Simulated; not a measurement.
# GaS: the cost of one run

Computed with an electronic-structure code (DFT PBE+D3(BJ), scalar-relativistic, plane waves, PAW, unless a step's input says otherwise).

### Step 1. Starting point

The structure is trigonal, space group R-3m (No. 166). Conventional cell: a = 3.601 Å, b = 3.601 Å, c = 23.060 Å, α = 90.00°, β = 90.00°, γ = 120.00°. Ga (site symmetry 3m) has 3 S at 2.34 Å and 1 Ga at 2.44 Å as nearest neighbours. Around S (site symmetry 3m) lie 3 Ga at 2.34 Å.

As a file:

```
CELL_PARAMETERS angstrom
1.80034 1.03943 7.68675
-1.80034 1.03943 7.68675
0.00000 -2.07886 7.68675
ATOMIC_POSITIONS crystal
Ga 0.94701 0.94701 0.94701
Ga 0.05299 0.05299 0.05299
S 0.23336 0.23336 0.23336
S 0.76664 0.76664 0.76664
```

It goes back to an entry of the Materials Project.

This cell was relaxed beforehand with the same method: volume 21.58 Å³/atom, gap on the mesh 1.57 eV.

### Step 2. Bands, states and charges

The input, input.yaml:

```yaml
crystal:
  lattice:
    - [1.8003434248, 1.0394287609, 7.6867548498]
    - [-1.8003434248, 1.0394287609, 7.6867548498]
    - [0.0, -2.0788575219, 7.6867548498]
  atoms:
    - { symbol: Ga, position: [0.9470089562, 0.9470089562, 0.9470089562] }
    - { symbol: Ga, position: [0.0529910438, 0.0529910438, 0.0529910438] }
    - { symbol: S, position: [0.2333634155, 0.2333634155, 0.2333634155] }
    - { symbol: S, position: [0.7666365845, 0.7666365845, 0.7666365845] }
basis:
  ecutwfc: 420
kpoints:
  mp_grid: { grid: [9, 9, 9] }
  band_path:
    path:
      - [[0.0, 0.0, 0.0], [0.5, 0.5, 0.5], [0.8211431, 0.1788569, 0.5]]
      - [[0.5, -0.1788569, 0.1788569], [0.5, 0.0, 0.0], [0.0, 0.0, 0.0], [0.33942845, -0.33942845, 0.0]]
      - [[0.66057155, 0.0, 0.33942845], [0.5, 0.0, 0.5], [0.0, 0.0, 0.0]]
    npoints: 14
hamiltonian:
  xc: pbe
  dispersion: d3bj
scf:
  occupations: { method: gaussian, width: 0.02 }
  n_extra_bands: 10
output:
  forces: true
  stress: true
  eigenvalues: true
  populations: true
  dos: { projected: true, de: 0.02, nscf_kmesh: { grid: [14, 14, 14] } }
  bader: true
```

Started as:

```
$ dft run input.yaml --threads 1 --pin off --max-ram 2560MiB --backend cpu --events-out ev --progress --plain --runs-dir out
```

Q: Estimate wall time and peak memory on 1 thread of AMD EPYC 7R13 (Zen 3), shared host.

About 64 s, with a peak of 0.68 GiB.
